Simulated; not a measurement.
# RuN: the cost of one run

Method: DFT PBE, scalar-relativistic, plane waves, PAW.

2 further runs of the same task are left out: 2 set aside as unsound or not needed.

### 1 The system as given

It takes space group F-43m (No. 216, cubic). The conventional cell has a = 4.564 Å, b = 4.564 Å, c = 4.564 Å, α = 90.00°, β = 90.00°, γ = 90.00°. Around Ru (site symmetry -43m) lie 4 N at 1.98 Å. N (site symmetry -43m) is surrounded by 4 Ru at 1.98 Å.

Coordinates:

```
Ru N
1.0
     0.00000    2.28214    2.28214
     2.28214    0.00000    2.28214
     2.28214    2.28214    0.00000
Ru N
1 1
Direct
  0.00000 0.00000 0.00000
  0.75000 0.75000 0.75000
```

Source of the structure: the Materials Project (structure only).

### 2 Probe: one point at the start

input.yaml

```yaml
crystal:
  lattice:
    - [0.0, 2.282137, 2.282137]
    - [2.282137, 0.0, 2.282137]
    - [2.282137, 2.282137, 0.0]
  atoms:
    - { symbol: Ru, position: [0.0, 0.0, 0.0], spin: 1.0 }
    - { symbol: "N", position: [0.75, 0.75, 0.75] }
basis:
  ecutwfc: 420
kpoints:
  mp_grid: { grid: [6, 6, 6] }
hamiltonian:
  xc: pbe
scf:
  occupations: { method: gaussian, width: 0.1 }
  lower_state_search: "off"
output:
  forces: true
  stress: true
  eigenvalues: true
  populations: true
magnetization:
  spin_polarized: true
```

On the command line:

```
$ dft run input.yaml --threads 1 --pin off --max-ram 1228MiB --backend cpu --events-out ev --progress --plain --runs-dir out
```

**Question.** How long does this run take on 1 thread of Arm Neoverse N1, shared host, and how much memory does it need?

About 4.7 s, with a peak of 0.26 GiB.
